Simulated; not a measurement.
# Ti3GeC2: a trial structure relaxed, part 2 of 3

Where does Ti3GeC2 go from the start given, ZrCo3B2 type (P6/mmm, No. 191)?

DFT PBEsol, scalar-relativistic, plane waves, PAW. The steps go on from the part before.

## Step 3: A loose first relaxation (candidate A)

Edit input.yaml of step 2 so:

```diff
@@ -25 +25,6 @@
   eigenvalues: true
+relax:
+  adjacent_minimum: "off"
+  f_tol: 0.04
+  max_steps: 70
+  cell: { stress_tol: 0.4 }
```

Command:

```bash
> dft run input.yaml --threads 1 --pin off --max-ram 2560MiB --backend cpu --events-out ev --progress --plain --runs-dir out
```

Log:

```text
Warning: RAYON_NUM_THREADS=1 ignored (pool sized by the plan → 1); use --threads N
Engine: dft, aarch64-unknown-linux-gnu
[... 5 set-up lines as earlier in the session ...]
  exchange = pbesol_x
  correlation = pbesol_c
Crystal: 6 atoms, lattice volume = 73.235 Å³
Basis set: ecut = 420 eV, 1433 PW (Γ), exchange–correlation on 72×72×48 points (8 copies of the dense FFT grid, shifted against one another)
Bands: 35, of which v1, the nominal top of the filled ones, is band 29 counted from 1 (28 counted from 0)
Symmetry: 24 space group operations
Space group: P6/mmm (ITA 191), of the structure as read, at distance tolerance 4.2e-5 Å
k-points: 28 of 216
Non-local potential: Ti, projectors of the file, l = 0: 3, l = 1: 2, l = 2: 3, l = 3: 1
Non-local potential: Ge, projectors of the file, l = 0: 2, l = 1: 2, l = 2: 3, l = 3: 1
Non-local potential: C, projectors of the file, l = 0: 2, l = 1: 2, l = 2: 1
PAW form: soft (Blöchl's): semilocal exchange-correlation on the pseudo side does not see the compensation charge
PAW frozen core: Ti, regenerated for the run's functional, and the local potential with it (the file was generated under x = pbe(κ = 0.804, μ = 0.2195149727645171), c = pbe(β = 0.06672455060314922))
PAW frozen core: Ge, regenerated for the run's functional, and the local potential with it (the file was generated under x = pbe(κ = 0.804, μ = 0.2195149727645171), c = pbe(β = 0.06672455060314922))
PAW frozen core: C, regenerated for the run's functional, and the local potential with it (the file was generated under x = pbe(κ = 0.804, μ = 0.2195149727645171), c = pbe(β = 0.06672455060314922))
PAW one-centre angular grid: Ti, 590 points (default); XC on 64 Gauss nodes
PAW one-centre angular grid: Ge, 590 points (default); XC on 64 Gauss nodes
PAW one-centre angular grid: C, 110 points (default); XC on 64 Gauss nodes
Initial density: superposition of atomic densities (neutral atoms: chi_scale 0, normalization atom), corrected by the library's trained network
Initial wavefunctions: pseudopotential atomic-orbital guess
Functional: x = pbesol(κ = 0.804, μ = 0.12345679012345678), c = pbesol(β = 0.046)
SCF iter   1: F=—  HF=-12169.341058 eV  |F-HF|=—  |Δ(HF+E_count)|=         —  Δρ=1.08e-2  dr2=7.79e-2  ethr=1.77e-3  ⟨swp⟩=4.6  Hψ=3834  notcnv=0
preconditioner: auto → Kerker (q_TF=auto, 2.624 Å⁻¹)  [metal: Δε(μ)=0.051 eV  Ē_g=11.850 eV  σ=0.100 eV  W_gap=0.27  n_scr=26 (ndim 8)  ℏωp=25.3 eV  f_vac=0.000  D(μ)=3.55/eV (n_scr^D=32)]
SCF iter   2: F=—  HF=-12169.323913 eV  |F-HF|=—  |Δ(HF+E_count)|=   1.71e-2  Δρ=5.20e-3  dr2=1.59e-2  ethr=1.34e-4  ⟨swp⟩=2.0  Hψ=1258  notcnv=0
SCF iter   3: F=—  HF=-12169.319640 eV  |F-HF|=—  |Δ(HF+E_count)|=   4.27e-3  Δρ=9.73e-4  dr2=7.47e-4  ethr=2.74e-5  ⟨swp⟩=2.0  Hψ=1273  notcnv=0
SCF iter   4: F=—  HF=-12169.319521 eV  |F-HF|=—  |Δ(HF+E_count)|=   1.20e-4  Δρ=3.38e-4  dr2=1.10e-4  ethr=1.29e-6  ⟨swp⟩=2.0  Hψ=1308  notcnv=0
SCF iter   5: F=—  HF=-12169.319472 eV  |F-HF|=—  |Δ(HF+E_count)|=   4.84e-5  Δρ=9.74e-5  dr2=1.36e-5  ethr=1.90e-7  ⟨swp⟩=2.0  Hψ=1375  notcnv=0
SCF iter   6: F=—  HF=-12169.319448 eV  |F-HF|=—  |Δ(HF+E_count)|=   2.42e-5  Δρ=4.23e-5  dr2=1.75e-6  ethr=2.34e-8  ⟨swp⟩=2.0  Hψ=1396  notcnv=0
SCF iter   7: F=—  HF=-12169.319448 eV  |F-HF|=—  |Δ(HF+E_count)|=   4.00e-7  Δρ=1.00e-5  dr2=1.00e-7  ethr=3.01e-9  ⟨swp⟩=2.0  Hψ=1218  notcnv=0
SCF iter   8: F=-12169.319447 eV  HF=-12169.319447 eV  |F-HF|=4.18e-9  |Δ(HF+E_count)|=   2.57e-8  Δρ=2.42e-6  dr2=6.28e-9  ethr=1.72e-10  ⟨swp⟩=7.6  Hψ=3286  notcnv=0
SCF 1 converged in 8 iterations: F = -12169.319447 eV  dr2 = 6.28e-9
relax step   1: F+E_penalty+E_count = -12169.31944748 eV  Δ(F+E_penalty+E_count) = +0.000e0 eV  max|allowed force component| = 1.742e-16 eV/Å  Δτ_max = 0.0000 Å  P = +4.656 GPa  Ω = 73.235 Å³  (8 SCF iters, dr2 threshold 1.00e-7 eV, accepted)
Crystal: 6 atoms, lattice volume = 75.068 Å³
Basis set: ecut = 420 eV, 1469 PW (Γ), exchange–correlation on 72×72×48 points (8 copies of the dense FFT grid, shifted against one another)
Initial density: handed on by an earlier stage of this run
Initial wavefunctions: those handed on with the density
iter 1 solved again at ethr=5.03e-4 eV; its pass at ethr=3.10e-3 eV (dr2=2.92e-1 eV) is discarded
SCF iter   1: F=—  HF=-12170.315259 eV  |F-HF|=—  |Δ(HF+E_count)|=         —  Δρ=1.60e-2  dr2=2.96e-1  ethr=5.03e-4  ⟨swp⟩=1.1  Hψ=5256  notcnv=0
preconditioner: auto → Kerker (q_TF=auto, 2.613 Å⁻¹)  [metal: Δε(μ)=0.025 eV  Ē_g=5.913 eV  σ=0.100 eV  W_gap=0.14  n_scr=26 (ndim 8)  ℏωp=21.0 eV  f_vac=0.000  D(μ)=3.43/eV (n_scr^D=32)]
SCF iter   2: F=—  HF=-12170.270656 eV  |F-HF|=—  |Δ(HF+E_count)|=   4.46e-2  Δρ=6.67e-3  dr2=5.76e-2  ethr=5.03e-4  ⟨swp⟩=2.1  Hψ=1284  notcnv=0
SCF iter   3: F=—  HF=-12170.257446 eV  |F-HF|=—  |Δ(HF+E_count)|=   1.32e-2  Δρ=1.86e-3  dr2=5.27e-3  ethr=9.93e-5  ⟨swp⟩=2.0  Hψ=1161  notcnv=0
SCF iter   4: F=—  HF=-12170.256095 eV  |F-HF|=—  |Δ(HF+E_count)|=   1.35e-3  Δρ=4.81e-4  dr2=1.21e-4  ethr=9.08e-6  ⟨swp⟩=2.0  Hψ=1465  notcnv=0
SCF iter   5: F=—  HF=-12170.255953 eV  |F-HF|=—  |Δ(HF+E_count)|=   1.42e-4  Δρ=2.28e-4  dr2=2.96e-5  ethr=2.08e-7  ⟨swp⟩=2.0  Hψ=1438  notcnv=0  defer=1
SCF iter   6: F=—  HF=-12170.255948 eV  |F-HF|=—  |Δ(HF+E_count)|=   4.94e-6  Δρ=5.38e-5  dr2=1.62e-6  ethr=5.11e-8  ⟨swp⟩=2.0  Hψ=1434  notcnv=0  defer=1
SCF iter   7: F=-12170.255948 eV  HF=-12170.255948 eV  |F-HF|=1.60e-8  |Δ(HF+E_count)|=   2.98e-8  Δρ=7.42e-6  dr2=4.20e-8  ethr=1.03e-9  ⟨swp⟩=6.5  Hψ=4104  notcnv=0
SCF 2 converged in 7 iterations: F = -12170.255948 eV  dr2 = 4.20e-8
relax step   2: F+E_penalty+E_count = -12170.25594791 eV  Δ(F+E_penalty+E_count) = -9.365e-1 eV  max|allowed force component| = 2.660e-17 eV/Å  Δτ_max = 0.0000 Å  P = +1.322 GPa  Ω = 75.068 Å³  energy of the carried Pulay correction = -1.737e-3 eV  (7 SCF iters, dr2 threshold 6.00e-7 eV, accepted)
Crystal: 6 atoms, lattice volume = 75.193 Å³
Basis set: ecut = 420 eV, 1467 PW (Γ), exchange–correlation on 72×72×48 points (8 copies of the dense FFT grid, shifted against one another)
iter 1 solved again at ethr=6.41e-4 eV; its pass at ethr=3.10e-3 eV (dr2=3.72e-1 eV) is discarded
SCF iter   1: F=—  HF=-12170.619245 eV  |F-HF|=—  |Δ(HF+E_count)|=         —  Δρ=1.85e-2  dr2=3.79e-1  ethr=6.41e-4  ⟨swp⟩=1.0  Hψ=5354  notcnv=0
preconditioner: auto → Kerker (q_TF=auto, 2.613 Å⁻¹)  [metal: Δε(μ)=0.023 eV  Ē_g=11.884 eV  σ=0.100 eV  W_gap=0.13  n_scr=26 (ndim 8)  ℏωp=25.0 eV  f_vac=0.000  D(μ)=5.13/eV (n_scr^D=68)]
SCF iter   2: F=—  HF=-12170.560196 eV  |F-HF|=—  |Δ(HF+E_count)|=   5.90e-2  Δρ=7.88e-3  dr2=8.15e-2  ethr=6.41e-4  ⟨swp⟩=2.1  Hψ=1257  notcnv=0
SCF iter   3: F=—  HF=-12170.541191 eV  |F-HF|=—  |Δ(HF+E_count)|=   1.90e-2  Δρ=1.92e-3  dr2=6.26e-3  ethr=1.41e-4  ⟨swp⟩=2.0  Hψ=1165  notcnv=0
SCF iter   4: F=—  HF=-12170.539789 eV  |F-HF|=—  |Δ(HF+E_count)|=   1.40e-3  Δρ=6.00e-4  dr2=1.92e-4  ethr=1.08e-5  ⟨swp⟩=2.0  Hψ=1485  notcnv=0  defer=1
SCF iter   5: F=—  HF=-12170.539522 eV  |F-HF|=—  |Δ(HF+E_count)|=   2.67e-4  Δρ=2.80e-4  dr2=4.92e-5  ethr=3.30e-7  ⟨swp⟩=2.2  Hψ=1553  notcnv=0  defer=1
SCF iter   6: F=—  HF=-12170.539514 eV  |F-HF|=—  |Δ(HF+E_count)|=   7.84e-6  Δρ=6.44e-5  dr2=2.83e-6  ethr=8.49e-8  ⟨swp⟩=2.0  Hψ=1436  notcnv=0  defer=1
SCF iter   7: F=-12170.539513 eV  HF=-12170.539513 eV  |F-HF|=7.95e-8  |Δ(HF+E_count)|=   2.89e-7  Δρ=1.08e-5  dr2=1.23e-7  ethr=1.03e-9  ⟨swp⟩=7.0  Hψ=4521  notcnv=0
SCF 3 converged in 7 iterations: F = -12170.539513 eV  dr2 = 1.23e-7
relax step   3: F+E_penalty+E_count = -12170.53951339 eV  Δ(F+E_penalty+E_count) = -2.836e-1 eV  max|allowed force component| = 4.626e-18 eV/Å  Δτ_max = 0.0000 Å  P = +3.231 GPa  Ω = 75.193 Å³  energy of the carried Pulay correction = -1.850e-3 eV  (7 SCF iters, dr2 threshold 6.00e-7 eV, accepted)
Crystal: 6 atoms, lattice volume = 76.484 Å³
Basis set: ecut = 420 eV, 1503 PW (Γ), exchange–correlation on 72×72×48 points (8 copies of the dense FFT grid, shifted against one another)
iter 1 solved again at ethr=3.38e-5 eV; its pass at ethr=3.10e-3 eV (dr2=1.96e-2 eV) is discarded
SCF iter   1: F=—  HF=-12170.555690 eV  |F-HF|=—  |Δ(HF+E_count)|=         —  Δρ=3.41e-3  dr2=1.99e-2  ethr=3.38e-5  ⟨swp⟩=1.0  Hψ=5066  notcnv=0
preconditioner: auto → Kerker (q_TF=auto, 2.605 Å⁻¹)  [metal: Δε(μ)=0.032 eV  Ē_g=11.643 eV  σ=0.100 eV  W_gap=0.17  n_scr=26 (ndim 8)  ℏωp=24.8 eV  f_vac=0.000  D(μ)=5.32/eV (n_scr^D=68)]
SCF iter   2: F=—  HF=-12170.552617 eV  |F-HF|=—  |Δ(HF+E_count)|=   3.07e-3  Δρ=1.45e-3  dr2=5.44e-3  ethr=3.38e-5  ⟨swp⟩=2.0  Hψ=1079  notcnv=0
SCF iter   3: F=—  HF=-12170.551463 eV  |F-HF|=—  |Δ(HF+E_count)|=   1.15e-3  Δρ=4.05e-4  dr2=4.38e-4  ethr=9.37e-6  ⟨swp⟩=2.0  Hψ=1207  notcnv=0
SCF iter   4: F=—  HF=-12170.551336 eV  |F-HF|=—  |Δ(HF+E_count)|=   1.27e-4  Δρ=1.51e-4  dr2=1.98e-5  ethr=7.56e-7  ⟨swp⟩=2.0  Hψ=1449  notcnv=0
SCF iter   5: F=—  HF=-12170.551317 eV  |F-HF|=—  |Δ(HF+E_count)|=   1.93e-5  Δρ=5.88e-5  dr2=3.05e-6  ethr=3.41e-8  ⟨swp⟩=2.0  Hψ=1432  notcnv=0
SCF iter   6: F=-12170.551316 eV  HF=-12170.551316 eV  |F-HF|=1.30e-7  |Δ(HF+E_count)|=   7.23e-7  Δρ=1.88e-5  dr2=2.67e-7  ethr=1.03e-9  ⟨swp⟩=6.6  Hψ=4417  notcnv=0
SCF 4 converged in 6 iterations: F = -12170.551316 eV  dr2 = 2.67e-7
relax step   4: F+E_penalty+E_count = -12170.55131588 eV  Δ(F+E_penalty+E_count) = -1.180e-2 eV  max|allowed force component| = 3.469e-18 eV/Å  Δτ_max = 0.0000 Å  P = +0.024 GPa  Ω = 76.484 Å³  energy of the carried Pulay correction = -3.049e-3 eV  (6 SCF iters, dr2 threshold 6.00e-7 eV, accepted)
Basis set: ecut = 420 eV, 1503 PW (Γ), exchange–correlation on 80×80×40 points (8 copies of the dense FFT grid, shifted against one another)
Initial wavefunctions: pseudopotential atomic-orbital guess (no wavefunctions were taken with the density)
iter 1 solved again at ethr=1.94e-7 eV; its pass at ethr=3.10e-3 eV (dr2=1.13e-4 eV) is discarded
SCF iter   1: F=—  HF=-12170.564547 eV  |F-HF|=—  |Δ(HF+E_count)|=         —  Δρ=1.62e-3  dr2=7.75e-5  ethr=1.94e-7  ⟨swp⟩=2.9  Hψ=5920  notcnv=0
preconditioner: auto → Kerker (q_TF=auto, 2.605 Å⁻¹)  [metal: Δε(μ)=0.006 eV  Ē_g=11.632 eV  σ=0.100 eV  W_gap=0.03  n_scr=26 (ndim 8)  ℏωp=24.8 eV  f_vac=0.000  D(μ)=5.37/eV (n_scr^D=68)]
SCF iter   2: F=—  HF=-12170.566103 eV  |F-HF|=—  |Δ(HF+E_count)|=   1.56e-3  Δρ=8.28e-4  dr2=1.95e-5  ethr=1.34e-7  ⟨swp⟩=2.4  Hψ=1451  notcnv=0
SCF iter   3: F=—  HF=-12170.566640 eV  |F-HF|=—  |Δ(HF+E_count)|=   5.37e-4  Δρ=5.34e-5  dr2=3.73e-7  ethr=3.36e-8  ⟨swp⟩=2.0  Hψ=1260  notcnv=0
SCF iter   4: F=—  HF=-12170.566642 eV  |F-HF|=—  |Δ(HF+E_count)|=   2.16e-6  Δρ=1.32e-5  dr2=7.03e-8  ethr=6.43e-10  ⟨swp⟩=2.0  Hψ=1415  notcnv=0
SCF iter   5: F=—  HF=-12170.566642 eV  |F-HF|=—  |Δ(HF+E_count)|=   2.09e-8  Δρ=3.83e-6  dr2=8.45e-9  ethr=1.21e-10  ⟨swp⟩=2.0  Hψ=1413  notcnv=0
SCF iter   6: F=-12170.566642 eV  HF=-12170.566642 eV  |F-HF|=3.95e-10  |Δ(HF+E_count)|=  4.97e-10  Δρ=9.29e-7  dr2=8.38e-10  ethr=6.62e-12  ⟨swp⟩=4.1  Hψ=2956  notcnv=0
SCF 5 converged in 6 iterations: F = -12170.566642 eV  dr2 = 8.38e-10
relax step   5: F+E_penalty+E_count = -12170.56664232 eV  Δ(F+E_penalty+E_count) = -1.533e-2 eV  max|allowed force component| = 4.626e-18 eV/Å  Δτ_max = 0.0000 Å  P = +0.344 GPa  Ω = 76.484 Å³  stress off target by 6.33e-1 GPa  SCF on the basis re-selected at this cell (its energy is not comparable with the rows above)  (6 SCF iters)
basis re-selected at this cell: Δ(F+E_penalty+E_count) = -1.533e-2 eV, ΔP = +0.320 GPa vs the last step (what re-selecting the basis moved, of the pressure what is left beyond the Pulay correction that the steps carried, after the strain that the cell walked since its last selection, with what the two solves' SCF thresholds leave and, on support functions, any second-order correction that the steps lacked; it is no measure of the basis error at this ecutwfc). The dense FFT grid was sized anew with the basis: this SCF ran on 40×40×20 points, the steps before it on 36×36×24, so part of this shift can come from that change (see relax.cell in the input reference). This SCF's stress stands 6.33e-1 GPa from its target on what of the cell is left free (relax.cell.stress_tol is 4.00e-1 GPa) and its largest allowed force component is 4.63e-18 eV/Å (relax.f_tol is 4.00e-2 eV/Å): not within both, so this SCF does not close the relaxation
Crystal: 6 atoms, lattice volume = 76.665 Å³
Basis set: ecut = 420 eV, 1527 PW (Γ), exchange–correlation on 80×80×40 points (8 copies of the dense FFT grid, shifted against one another)
iter 1 solved again at ethr=1.90e-6 eV; its pass at ethr=3.10e-3 eV (dr2=1.10e-3 eV) is discarded
SCF iter   1: F=—  HF=-12170.567474 eV  |F-HF|=—  |Δ(HF+E_count)|=         —  Δρ=8.20e-4  dr2=1.10e-3  ethr=1.90e-6  ⟨swp⟩=2.4  Hψ=4731  notcnv=0
preconditioner: auto → Kerker (q_TF=auto, 2.604 Å⁻¹)  [metal: Δε(μ)=0.005 eV  Ē_g=11.640 eV  σ=0.100 eV  W_gap=0.03  n_scr=26 (ndim 8)  ℏωp=24.7 eV  f_vac=0.000  D(μ)=5.41/eV (n_scr^D=68)]
SCF iter   2: F=—  HF=-12170.567312 eV  |F-HF|=—  |Δ(HF+E_count)|=   1.62e-4  Δρ=4.24e-4  dr2=3.69e-4  ethr=1.89e-6  ⟨swp⟩=1.3  Hψ=991  notcnv=0
SCF iter   3: F=—  HF=-12170.567207 eV  |F-HF|=—  |Δ(HF+E_count)|=   1.05e-4  Δρ=1.19e-4  dr2=2.81e-5  ethr=6.36e-7  ⟨swp⟩=2.0  Hψ=1214  notcnv=0
SCF iter   4: F=—  HF=-12170.567199 eV  |F-HF|=—  |Δ(HF+E_count)|=   8.33e-6  Δρ=4.50e-5  dr2=1.62e-6  ethr=4.84e-8  ⟨swp⟩=2.0  Hψ=1433  notcnv=0
iter 5 did not close the SCF: its close was put off for the readings that it lacked (scf_convergence_deferred on its scf_iter line)
SCF iter   5: F=-12170.567198 eV  HF=-12170.567198 eV  |F-HF|=7.70e-8  |Δ(HF+E_count)|=   7.23e-7  Δρ=1.89e-5  dr2=1.64e-7  ethr=2.78e-9  ⟨swp⟩=2.0  Hψ=1451  notcnv=0
SCF iter   6: F=-12170.567198 eV  HF=-12170.567198 eV  |F-HF|=4.29e-9  |Δ(HF+E_count)|=   2.86e-8  Δρ=3.36e-6  dr2=9.12e-9  ethr=2.83e-10  ⟨swp⟩=2.2  Hψ=3258  notcnv=0
SCF 6 converged in 6 iterations: F = -12170.567198 eV  dr2 = 9.12e-9
relax step   6: F+E_penalty+E_count = -12170.56719794 eV  Δ(F+E_penalty+E_count) = -5.556e-4 eV  max|allowed force component| = 2.313e-18 eV/Å  Δτ_max = 0.0000 Å  P = +0.033 GPa  Ω = 76.665 Å³  energy of the carried Pulay correction = -1.640e-4 eV  (6 SCF iters, dr2 threshold 6.00e-7 eV, accepted)
iter 1 solved again at ethr=6.99e-8 eV; its pass at ethr=3.10e-3 eV (dr2=4.05e-5 eV) is discarded
SCF iter   1: F=—  HF=-12170.567355 eV  |F-HF|=—  |Δ(HF+E_count)|=         —  Δρ=2.22e-4  dr2=7.98e-7  ethr=6.99e-8  ⟨swp⟩=3.1  Hψ=5963  notcnv=0
preconditioner: auto → Kerker (q_TF=auto, 2.604 Å⁻¹)  [metal: Δε(μ)=0.018 eV  Ē_g=11.639 eV  σ=0.100 eV  W_gap=0.10  n_scr=26 (ndim 8)  ℏωp=24.7 eV  f_vac=0.000  D(μ)=5.41/eV (n_scr^D=68)]
SCF iter   2: F=—  HF=-12170.567366 eV  |F-HF|=—  |Δ(HF+E_count)|=   1.09e-5  Δρ=1.13e-4  dr2=2.08e-7  ethr=1.38e-9  ⟨swp⟩=1.8  Hψ=1023  notcnv=0
iter 3 did not close the SCF: its close was put off for the readings that it lacked (scf_convergence_deferred on its scf_iter line)
SCF iter   3: F=-12170.567373 eV  HF=-12170.567373 eV  |F-HF|=9.71e-10  |Δ(HF+E_count)|=   6.23e-6  Δρ=8.64e-7  dr2=8.00e-10  ethr=3.58e-10  ⟨swp⟩=1.2  Hψ=985  notcnv=0
iter 4 did not close the SCF: its close was put off for the readings that it lacked (scf_convergence_deferred on its scf_iter line)
SCF iter   4: F=-12170.567373 eV  HF=-12170.567373 eV  |F-HF|=2.29e-10  |Δ(HF+E_count)|=  4.07e-10  Δρ=4.24e-7  dr2=3.05e-10  ethr=1.38e-12  ⟨swp⟩=2.0  Hψ=1452  notcnv=0
iter 5 did not close the SCF: its close was put off for the readings that it lacked (scf_convergence_deferred on its scf_iter line)
SCF iter   5: F=-12170.567373 eV  HF=-12170.567373 eV  |F-HF|=3.27e-11  |Δ(HF+E_count)|=  5.82e-11  Δρ=1.81e-7  dr2=4.45e-11  ethr=1.00e-12  ⟨swp⟩=1.7  Hψ=1040  notcnv=0
SCF iter   6: F=-12170.567373 eV  HF=-12170.567373 eV  |F-HF|=3.64e-12  |Δ(HF+E_count)|=  1.46e-11  Δρ=5.53e-8  dr2=4.56e-12  ethr=1.00e-12  ⟨swp⟩=2.0  Hψ=2289  notcnv=0
SCF 7 converged in 6 iterations: F = -12170.567373 eV  dr2 = 4.56e-12
relax step   7: F+E_penalty+E_count = -12170.56737260 eV  Δ(F+E_penalty+E_count) = -1.747e-4 eV  max|allowed force component| = 1.927e-18 eV/Å  Δτ_max = 0.0000 Å  P = +0.033 GPa  Ω = 76.665 Å³  stress off target by 4.91e-2 GPa  SCF on the basis re-selected at this cell (its energy is not comparable with the rows above)  (6 SCF iters)
basis re-selected at this cell: Δ(F+E_penalty+E_count) = -1.747e-4 eV, ΔP = -0.001 GPa vs the last step (what re-selecting the basis moved, of the pressure what is left beyond the Pulay correction that the steps carried, after the strain that the cell walked since its last selection, with what the two solves' SCF thresholds leave and, on support functions, any second-order correction that the steps lacked; it is no measure of the basis error at this ecutwfc). This SCF's stress stands 4.91e-2 GPa from its target on what of the cell is left free (relax.cell.stress_tol is 4.00e-1 GPa) and its largest allowed force component is 1.93e-18 eV/Å (relax.f_tol is 4.00e-2 eV/Å): within both
SCF converged after 6 iterations
Free energy (F): -12170.567373 eV
Harris-Foulkes:  -12170.567373 eV  (|F-HF|=3.64e-12)
Internal energy: -12170.540328 eV  (E = F + TS)
E sigma→0 (E₀):  -12170.553850 eV
Entropy (-TS):   -0.027044 eV (-4.507 meV/atom)
Fermi energy:    13.646603 eV
--- Per-component energies (eV) ---
  E_band       = -486.684413
  E_kinetic    = 1110.824627
  E_local      = -4562.247188  (includes V_loc(G=0)·N_el)
  E_nonlocal   = 496.394660
  E_hartree    = 1926.476325
  E_xc         = -464.692235
  E_vxc        = -553.470803  (∫ρ·V_xc dr)
  E_paw        = -5233.084101  (= ΣΔE_a)
  E_vpaw       = -831.139010  (= ΣTr[D̂ρ^β])
  E_aug_tail   = 0.000643  (compensation charges beyond the density's cutoff)
  E_ewald      = -5445.591351
  E_core_change = 1.378290  (= ΣΔE_core)
  E_smearing   = -0.027044  (= −TS)
  E_closure    = 0.000000  (closes the sum)
  Σ components = -12170.567373   (vs F -12170.567373, Δ=0.00e0)
--- Forces (eV/Å), atoms counted from 1 ---
  atom   1  Ti     0.00000000    -0.00000000     0.00000000
  atom   2  Ti    -0.00000000     0.00000000     0.00000000
  atom   3  Ti     0.00000000     0.00000000     0.00000000
  atom   4  Ge    -0.00000000     0.00000000     0.00000000
  atom   5  C     -0.00000000     0.00000000    -0.00000000
  atom   6  C      0.00000000     0.00000000     0.00000000
  max |Σ_I F_I| component: 2.31e-18 eV/Å
--- Stress (GPa, compression-positive) ---
        0.049136       0.000000      -0.000000
        0.000000       0.049136       0.000000
       -0.000000       0.000000      -0.000356
  P = ⅓ Tr σ = 0.0326 GPa (0.326 kbar)
--- Band table (eV; the first three rows and the last of 28) ---
  k-point 0: bands = ["-42.8397", "-42.7167", "-42.7167", "-19.6946", "-19.4459", "-19.4459", "-19.0704", "-18.9831", "-18.8705", "-18.8705", "-18.8294", "-18.8294", "-10.8448", "-10.7925", "-10.7925", "-10.7655", "-10.7655", "1.4037", "4.4588", "4.5727", "8.7415", "8.7415", "10.1387", "10.1387", "10.4053", "11.9738", "12.8801", "12.8801", "14.4087", "15.1014", "15.1014", "15.2492", "15.2492", "15.2697", "15.4983"]
  k-point 1: bands = ["-42.8278", "-42.7058", "-42.7058", "-19.6709", "-19.4319", "-19.4319", "-19.0993", "-19.0622", "-18.9702", "-18.9702", "-18.8183", "-18.8183", "-10.8159", "-10.7911", "-10.7911", "-10.7757", "-10.7757", "1.8859", "4.2119", "4.9145", "9.3084", "9.3084", "9.9230", "9.9230", "10.6873", "10.9093", "13.1066", "13.1066", "14.0721", "14.0721", "14.5226", "15.1550", "15.6292", "15.6292", "15.6401"]
  k-point 2: bands = ["-42.8039", "-42.6838", "-42.6838", "-19.6230", "-19.4039", "-19.4039", "-19.3260", "-19.1657", "-19.1657", "-19.0459", "-18.7960", "-18.7960", "-10.7960", "-10.7960", "-10.7882", "-10.7882", "-10.7582", "3.1431", "3.5769", "6.2595", "8.7653", "9.4052", "9.4052", "10.7353", "10.7353", "11.1739", "11.7929", "13.3712", "13.3712", "13.5783", "13.5783", "15.4832", "15.8785", "15.8785", "16.1102"]
  k-point 27: bands = ["-42.7327", "-42.7327", "-42.6729", "-19.3496", "-19.3496", "-19.3241", "-19.3062", "-19.3062", "-19.2619", "-19.1093", "-19.1093", "-18.8562", "-10.8076", "-10.8076", "-10.7874", "-10.7874", "-10.7296", "3.8492", "3.8492", "6.4336", "9.1263", "9.1263", "9.8319", "10.1980", "10.1980", "10.8483", "12.1498", "13.5145", "13.5145", "13.6322", "14.6930", "14.6930", "15.3860", "15.3860", "15.6769"]
--- Relaxed structure (5 steps of the walk, 5 accepted, 2 SCFs on fresh bases) ---
  F+E_penalty+E_count = -12170.56737260 eV   max|allowed force component| = 1.927e-18 eV/Å   (the final SCF, on the basis selected at the relaxed cell)
  cell:  # Å, volume = 76.6654 Å³
    - [5.517814059170183, 6.299408323045671e-34, -4.355450285855796e-34]
    - [-2.7589070295850915, 4.7785671486003105, -5.606538465216156e-35]
    - [-2.725403461948418e-34, -1.9786121178552075e-34, 2.9075987510773316]
  atoms:
    - { symbol: Ti, position: [0.5, 5.68123360511786e-35, 0.5] }
    - { symbol: Ti, position: [0.5, 0.5, 0.5] }
    - { symbol: Ti, position: [3.504789812902507e-35, 0.5, 0.5] }
    - { symbol: Ge, position: [1.1231687347376434e-34, 3.77118800803225e-36, 2.0590230357872116e-84] }
    - { symbol: C, position: [0.3333333333333333, 0.6666666666666667, 0.0] }
    - { symbol: C, position: [0.6666666666666666, 0.3333333333333333, 0.0] }
```

It took 32 s on 1 thread of Arm Neoverse V2, shared host; peak memory 0.4 GiB.

The steps of the relaxation:

| step | E - E(step 1) (eV/cell) | largest force component (eV/Å) | pressure (GPa) | volume (Å³) |
| --- | --- | --- | --- | --- |
| 1 | 0.0000 | 0.0000 | 4.66 | 73.24 |
| 2 | -0.9365 | 0.0000 | 1.32 | 75.07 |
| 3 | -1.2201 | 0.0000 | 3.23 | 75.19 |
| 4 | -1.2319 | 0.0000 | 0.02 | 76.48 |
| 5 | -1.2472 | 0.0000 | 0.34 | 76.48 |
| 6 | -1.2478 | 0.0000 | 0.03 | 76.67 |
| 7 | -1.2479 | 0.0000 | 0.03 | 76.67 |

Step 1 is the start. Steps 5, 7 each repeat the geometry before them on a plane-wave basis chosen anew, so the energy can jump there without any move.

|  | before | after | change |
| --- | --- | --- | --- |
| a (Å) | 5.132 | 5.518 | +7.5 % |
| b (Å) | 5.132 | 5.518 | +7.5 % |
| c (Å) | 3.211 | 2.908 | -9.5 % |
| volume (Å³/atom) | 12.21 | 12.78 | +4.7 % |
| shortest distance (Å) | 2.185 | 2.157 | -1.3 % |
| space group (0.01 Å) | P6/mmm | P6/mmm | same |

The run keeps the 24 symmetry operations of the start, so it could not have lowered the symmetry.

(Continued in part 3 of 3.)
